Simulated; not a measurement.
A run of the program is set up as follows.

input.yaml

```yaml
crystal:
  lattice:
    - [3.9998, 0.0, 0.0]
    - [0.0, 3.9998, 0.0]
    - [0.0, 0.0, 4.018]
  atoms:
    - { symbol: Ba, position: [0.9955672, 0.99064074, 0.00350343] }
    - { symbol: Ti, position: [0.50253669, 0.49192337, 0.46876577] }
    - { symbol: O, position: [0.47921894, 0.51432389, 0.00640652] }
    - { symbol: O, position: [0.50273092, 0.003299, 0.50938249] }
    - { symbol: O, position: [0.01994626, 0.499813, 0.5399418] }
hamiltonian:
  xc: lda
  pseudopotentials: { kind: paw }
  hubbard: { sites: [{ species: Ti, l: d, u_eff: 1.0 }] }
kpoints:
  mp_grid: { grid: [7, 7, 7] }
  band_path:
    path:
      - [[0.0, 0.0, 0.0], [0.0, 0.5, 0.0], [0.5, 0.5, 0.0], [0.0, 0.0, 0.0], [0.0, 0.0, 0.5], [0.0, 0.5, 0.5], [0.5, 0.5, 0.5], [0.0, 0.0, 0.5]]
      - [[0.0, 0.5, 0.0], [0.0, 0.5, 0.5]]
      - [[0.5, 0.5, 0.0], [0.5, 0.5, 0.5]]
    npoints: 14
scf:
  occupations: { method: fermi_dirac, width: 0.05 }
  n_extra_bands: 12
output:
  forces: true
  stress: true
  eigenvalues: true
  fatbands: true
  write_density: true
  write_potential: true
  elf: true
  volumetric_format: npy
```

Potentials or basis: built-in PAW.

The run is started by

```bash
$ dft run input.yaml --threads 2 --pin off --max-ram 5632MiB --backend cpu --events-out ev --progress --plain --runs-dir out
```

Task: What does it give for the band gap on the k mesh?

Result: 2.03 eV, indirect (least direct gap 2.26 eV).

Task: What does it give for the largest force?

Result: 1.361 eV/Å.

Task: Predict the pressure.

Result: -7.6 GPa.

Task: Estimate the band gap along the path.

Result: 1.94 eV, indirect (least direct gap 2.26 eV).

Eigenvalues of the final occupation matrices:
```csv
site,spin,trace,eigenvalues
site 1,1,1.19,0.19 0.21 0.21 0.29 0.29
```

Caveat: the k mesh misses the band edges, so the gap on the mesh is wider than the one along the path; the pressure holds a Pulay correction of +0.8 GPa for the finite cutoff; spin-orbit coupling is left out, which moves the levels of the heavy elements; the PAW data sets come from PBE, with cores solved anew for the run's functional, which leaves a small shift of forces and pressure; forces of over 1 eV/Å show positions far from the minimum, so gaps and moduli don't describe the material at rest.

Cost: the LDA+U band structure behind this (5 atoms in its input) needed 47 s of wall time on 2 threads of Arm Neoverse V1, with a peak memory of 0.71 GiB. The host was shared with other jobs. The program was a development build.
